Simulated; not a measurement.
# H2Se2 (SMILES [SeH][SeH]): functionals against CCSD(T) at one geometry

How do the functionals fare away from a minimum? The structure is a structure displaced at random from a GFN2-xTB minimum.

Program: an electronic-structure code, Gaussian basis. Level of theory: single points in def2-TZVPP. These are calculated values, not measurements.

Correlated methods freeze the cores. Filled d shells of the heavier atoms are correlated. B3LYP uses VWN-RPA correlation.

## 1. The system as given

SMILES `[SeH][SeH]`, 4 atoms, charge 0, spin multiplicity 1.

Atoms are counted from 1 here; the program's logs count them from 0.

Bond lengths: Se1–Se2 2.451 Å, Se1–H3 1.651 Å, Se2–H4 1.468 Å. Angles: Se2–Se1–H3 95.1°, Se1–Se2–H4 97.3°.

Coordinates:

```
atom    x (Å)    y (Å)    z (Å)
 Se1   0.6197  -1.1241   0.4081
 Se2   0.4655   1.2951   0.0450
  H3  -0.8512  -1.2572   1.1465
  H4  -0.1778   1.2458  -1.2734
```

## 2. CCSD(T)/def2-TZVPP

Contents of run/in.yaml:

```yaml
crystal:
  periodic: [false, false, false]
  atoms:
    - {symbol: Se, position_ang: [0.619700, -1.124100, 0.408100]}
    - {symbol: Se, position_ang: [0.465500, 1.295100, 0.045000]}
    - {symbol: H, position_ang: [-0.851200, -1.257200, 1.146500]}
    - {symbol: H, position_ang: [-0.177800, 1.245800, -1.273400]}
basis:
  gaussian: {orbitals: def2-TZVPP}
correlation: {method: ccsd_t}
output: {forces: true}
```

No record of the launch command was kept for these runs.

The program printed:

```text
Functional definition: HF
  name "HF"
  cite "Fock, Z. Phys. 61, 126 (1930) doi:10.1007/BF01340294"
  parent pbe
  exchange = exact_x
  correlation = 0
802 factors; integrals over basis functions are off by at most 1.2e-3 eV
mean field evaluation 1: about -130636.8793 eV, gradient 1.1e1 eV
mean field evaluation 2: about -130637.0220 eV, gradient 1.1e1 eV
mean field evaluation 4: about -130637.6431 eV, gradient 1.3e0 eV
mean field evaluation 8: about -130637.6549 eV, gradient 4.8e-3 eV
mean field evaluation 16: about -130637.6339 eV, gradient 2.0e0 eV
mean field -130637.65485139 eV, -4800.8452664056 hartree, gradient 3.2e-6 eV, S^2 0.000000; 0 other end points of the search recorded, 0 dependent functions left out
18 core orbitals not correlated: weight in the atoms' cores, before any rotation towards them, 1.000 or more for the frozen orbitals, at most 0.000 for the correlated occupied ones
reference -130637.65485139 eV, -4800.8452664056 hartree; 17, 17 occupied and 89, 89 virtual orbitals, 802 factors
second order -14.93722924 eV of doubles, -0.00000000 eV of singles
cycle   1  -14.94868612 eV  change   -1.1e-2 eV  update   8.3e-2
cycle   2  -15.40590654 eV  change   -4.6e-1 eV  update   2.6e-2
cycle   3  -15.43497784 eV  change   -2.9e-2 eV  update   1.1e-2
cycle   4  -15.42863233 eV  change    6.3e-3 eV  update   3.1e-3
cycle   5  -15.43020261 eV  change   -1.6e-3 eV  update   1.4e-3
cycle   6  -15.42983127 eV  change    3.7e-4 eV  update   5.5e-4
cycle   7  -15.42965028 eV  change    1.8e-4 eV  update   2.0e-4
cycle   8  -15.42975665 eV  change   -1.1e-4 eV  update   9.7e-5
cycle   9  -15.42974353 eV  change    1.3e-5 eV  update   4.8e-5
cycle  10  -15.42972494 eV  change    1.9e-5 eV  update   2.2e-5
cycle  11  -15.42974346 eV  change   -1.9e-5 eV  update   8.0e-6
cycle  12  -15.42973883 eV  change    4.6e-6 eV  update   2.7e-6
perturbative correction -0.59667027 eV, -0.0219272281 hartree
the calculation of the forces begins
Total energy: -130653.68126049 eV, -4801.4342260771 hartree
Atom 0 at     0.619700    -1.124100     0.408100 Å, force    -2.393126     1.009680     0.891823 eV/Å
Atom 1 at     0.465500     1.295100     0.045000 Å, force     0.101529    -1.073882     0.208759 eV/Å
Atom 2 at    -0.851200    -1.257200     1.146500 Å, force     2.274514     0.194572    -1.141054 eV/Å
Atom 3 at    -0.177800     1.245800    -1.273400 Å, force     0.017083    -0.130369     0.040472 eV/Å
Dipole moment:    -0.151306    -0.014440    -0.066030 e Å
```

It took 54 s on 4 threads, shared host; peak memory 0.89 GiB.

## 3. PBE0-D4/def2-TZVPP

run/in.yaml, as its differences from that of step 2:

```diff
@@ -9,3 +9,3 @@
   gaussian: {orbitals: def2-TZVPP}
-correlation: {method: ccsd_t}
-output: {forces: true}
+hamiltonian: {xc: pbe0, dispersion: d4}
+output: {forces: true, orbitals: {seedname: orbitals}}
```

The log in run was not kept; the run's report gives a total energy of -130716.399601 eV.

It took 1.1 s on 4 threads, shared host; peak memory 0.25 GiB.

## 4. wB97M-V/def2-TZVPP

run/in.yaml, as its differences from that of step 3:

```diff
@@ -9,3 +9,3 @@
   gaussian: {orbitals: def2-TZVPP}
-hamiltonian: {xc: pbe0, dispersion: d4}
-output: {forces: true, orbitals: {seedname: orbitals}}
+hamiltonian: {xc: {name: wB97M-V}}
+output: {forces: true}
```

The log in run was not kept; the run's report gives a total energy of -130724.239488 eV.

Run time: 3.7 s. Hardware: 4 threads, shared host; peak memory 0.33 GiB.

## 5. r2SCAN-D4/def2-TZVPP

run/in.yaml, as its differences from that of step 4:

```diff
@@ -9,3 +9,3 @@
   gaussian: {orbitals: def2-TZVPP}
-hamiltonian: {xc: {name: wB97M-V}}
+hamiltonian: {xc: r2scan, dispersion: d4}
 output: {forces: true}
```

The log in run was not kept; the run's report gives a total energy of -130731.194385 eV.

It took 1.9 s on 4 threads, shared host; peak memory 0.16 GiB.

## 6. PBE-D4/def2-TZVPP

run/in.yaml, as its differences from that of step 5:

```diff
@@ -9,3 +9,3 @@
   gaussian: {orbitals: def2-TZVPP}
-hamiltonian: {xc: r2scan, dispersion: d4}
+hamiltonian: {xc: pbe, dispersion: d4}
 output: {forces: true}
```

The program printed:

```text
Functional definition: PBE
  name "PBE"
  cite "Perdew, Burke & Ernzerhof, Phys. Rev. Lett. 77, 3865 (1996) doi:10.1103/PhysRevLett.77.3865"
[... 1 set-up line as earlier in the session ...]
  parameter kappa = 0.804
  parameter beta = 0.06672455060314922
  exchange = pbe_x(kappa = kappa, mu = beta*pi^2/3)
  correlation = pbe_c(beta = beta)
892 factors; their error is unknown
mean field evaluation 1: about -130711.8910 eV, gradient 1.7e1 eV
mean field evaluation 2: about -130712.0549 eV, gradient 1.2e1 eV
mean field evaluation 4: about -130712.3213 eV, gradient 1.3e0 eV
mean field evaluation 8: about -130712.2690 eV, gradient 3.6e-2 eV
mean field evaluation 16: about -130712.2690 eV, gradient 2.2e-5 eV
mean field -130712.26899732 eV, -4803.5872856932 hartree, gradient 2.2e-5 eV, S^2 0.000000; 0 other end points of the search recorded, 0 dependent functions left out
the calculation of the forces begins
reference -130712.26902789 eV, -4803.5872868170 hartree; 35, 35 occupied and 89, 89 virtual orbitals, 892 factors
Total energy: -130712.34482309 eV, -4803.5900722392 hartree
Atom 0 at     0.619700    -1.124100     0.408100 Å, force    -2.083131     0.883098     0.777136 eV/Å
Atom 1 at     0.465500     1.295100     0.045000 Å, force     0.288199    -0.892568     0.539476 eV/Å
Atom 2 at    -0.851200    -1.257200     1.146500 Å, force     1.961659     0.132304    -0.976216 eV/Å
Atom 3 at    -0.177800     1.245800    -1.273400 Å, force    -0.166727    -0.122835    -0.340395 eV/Å
Dipole moment:    -0.142551    -0.010896    -0.062627 e Å
```

Run time: 0.8 s. Hardware: 4 threads, shared host; peak memory 0.14 GiB.

## 7. B3LYP-D4/def2-TZVPP

run/in.yaml, as its differences from that of step 6:

```diff
@@ -9,3 +9,3 @@
   gaussian: {orbitals: def2-TZVPP}
-hamiltonian: {xc: pbe, dispersion: d4}
+hamiltonian: {xc: {name: B3LYP}, dispersion: d4}
 output: {forces: true}
```

The log in run was not kept; the run's report gives a total energy of -130734.026378 eV.

It took 1.2 s on 4 threads, shared host; peak memory 0.25 GiB.

## 8. HSE06-D4/def2-TZVPP

run/in.yaml, as its differences from that of step 7:

```diff
@@ -9,3 +9,3 @@
   gaussian: {orbitals: def2-TZVPP}
-hamiltonian: {xc: {name: B3LYP}, dispersion: d4}
+hamiltonian: {xc: hse06, dispersion: d4}
 output: {forces: true}
```

The program printed:

```text
Functional definition: HSE06
  name "HSE06"
  cite "Heyd, Scuseria & Ernzerhof, J. Chem. Phys. 118, 8207 (2003) doi:10.1063/1.1564060"
  cite "Krukau, Vydrov, Izmaylov & Scuseria, J. Chem. Phys. 125, 224106 (2006) doi:10.1063/1.2404663"
  cite "Heyd & Scuseria, J. Chem. Phys. 120, 7274 (2004) doi:10.1063/1.1668634"
  cite "Ernzerhof & Perdew, J. Chem. Phys. 109, 3313 (1998) doi:10.1063/1.476928"
[... 2 set-up lines as earlier in the session ...]
  parameter a = 0.25
  parameter omega = 0.11/bohr
  # The whole range is PBE's own exchange, as in plane waves. The composition of these papers is wPBEh.
  exchange = pbe_x - a*pbe_x_sr(omega) + a*exact_x_sr(omega)
  correlation = pbe_c
942 factors; their error is unknown
64 factors; integrals over basis functions are off by at most 6.3e-7 eV
mean field evaluation 1: about -130715.4972 eV, gradient 1.0e1 eV
mean field evaluation 2: about -130715.6082 eV, gradient 5.3e0 eV
mean field evaluation 4: about -130715.6700 eV, gradient 5.6e-1 eV
mean field evaluation 8: about -130716.5025 eV, gradient 5.7e-1 eV
mean field evaluation 16: about -130716.5028 eV, gradient 3.1e-5 eV
mean field -130716.50275021 eV, -4803.7428732422 hartree, gradient 3.1e-5 eV, S^2 0.000000; 0 other end points of the search recorded, 0 dependent functions left out
the calculation of the forces begins
reference -130716.50278061 eV, -4803.7428743595 hartree; 35, 35 occupied and 89, 89 virtual orbitals, 942 factors
Total energy: -130716.56315890 eV, -4803.7450932207 hartree
Atom 0 at     0.619700    -1.124100     0.408100 Å, force    -2.399670     1.168722     0.868988 eV/Å
Atom 1 at     0.465500     1.295100     0.045000 Å, force     0.172696    -1.218363     0.336550 eV/Å
Atom 2 at    -0.851200    -1.257200     1.146500 Å, force     2.264244     0.178491    -1.132109 eV/Å
Atom 3 at    -0.177800     1.245800    -1.273400 Å, force    -0.037271    -0.128849    -0.073429 eV/Å
Dipole moment:    -0.157119    -0.014426    -0.065681 e Å
```

Wall time 1.4 s (4 threads, shared host); peak memory 0.26 GiB.

## 9. Comparison

```
   method  RMS force component (eV/Å)  RMS error against CCSD(T) (eV/Å)  angle to CCSD(T) forces (°)  dipole (D)
  CCSD(T)                       1.128                         reference                    reference        0.80
  PBE0-D4                       1.159                             0.086                          4.0        0.82
  wB97M-V                       1.206                             0.096                          2.8        0.78
r2SCAN-D4                       1.112                             0.064                          3.2        0.82
   PBE-D4                       0.995                             0.225                          9.8        0.75
 B3LYP-D4                       1.056                             0.120                          5.0        0.74
 HSE06-D4                       1.154                             0.084                          4.0        0.82
```

Energy less the free neutral atoms in their ground states at the same level (atoms from separate runs):

Differences are taken before rounding.

```
      method                    rung  energy less atoms (kJ/mol)  from CCSD(T) (kJ/mol)
      PBE-D4                     GGA                      -895.5                  -59.7
   r2SCAN-D4                meta-GGA                      -872.8                  -37.0
     PBE0-D4                  hybrid                      -858.3                  -22.5
    B3LYP-D4                  hybrid                      -869.7                  -33.9
    HSE06-D4         screened hybrid                      -858.5                  -22.7
     wB97M-V  range-separated hybrid                      -848.3                  -12.6
Hartree-Fock            wavefunction                      -502.2                 +333.6
         MP2            wavefunction                      -822.7                  +13.0
        CCSD            wavefunction                      -811.6                  +24.1
     CCSD(T)            wavefunction                      -835.8                      0
```

What each level took, beside its miss in the forces (shared host):

```
   method   time  RMS force error (eV/Å)
  CCSD(T)   54 s                       0
  PBE0-D4  1.1 s                   0.086
  wB97M-V  3.7 s                   0.096
r2SCAN-D4  1.9 s                   0.064
   PBE-D4  0.8 s                   0.225
 B3LYP-D4  1.2 s                   0.120
 HSE06-D4  1.4 s                   0.084
```

## 10. Results

| quantity | value |
| --- | --- |
| energy less free atoms, CCSD(T)/def2-TZVPP | -835.8 kJ/mol |
| RMS force component | 0.995 to 1.206 eV/Å over the methods |
| RMS force error | PBE0-D4 0.086, wB97M-V 0.096, r2SCAN-D4 0.064, PBE-D4 0.225, B3LYP-D4 0.120, HSE06-D4 0.084 eV/Å |
| HOMO and LUMO, PBE0-D4 | -7.20 and -2.29 eV |
| T1 diagnostic | 0.009 |

**Reading.** Against CCSD(T) the functionals' energies less atoms differ by -59.7 to -12.6 kJ/mol, PBE-D4 by -59.7 kJ/mol. CCSD(T) in triple zeta still lacks some correlation energy of the bonds, so part of these gaps is its own basis error and they don't rank the functionals. The forces of r2SCAN-D4 come nearest to CCSD(T), those of PBE-D4 are farthest. Frozen-core CCSD(T) forces in triple zeta carry basis errors of their own, and this is one geometry, so small gaps rank nothing.
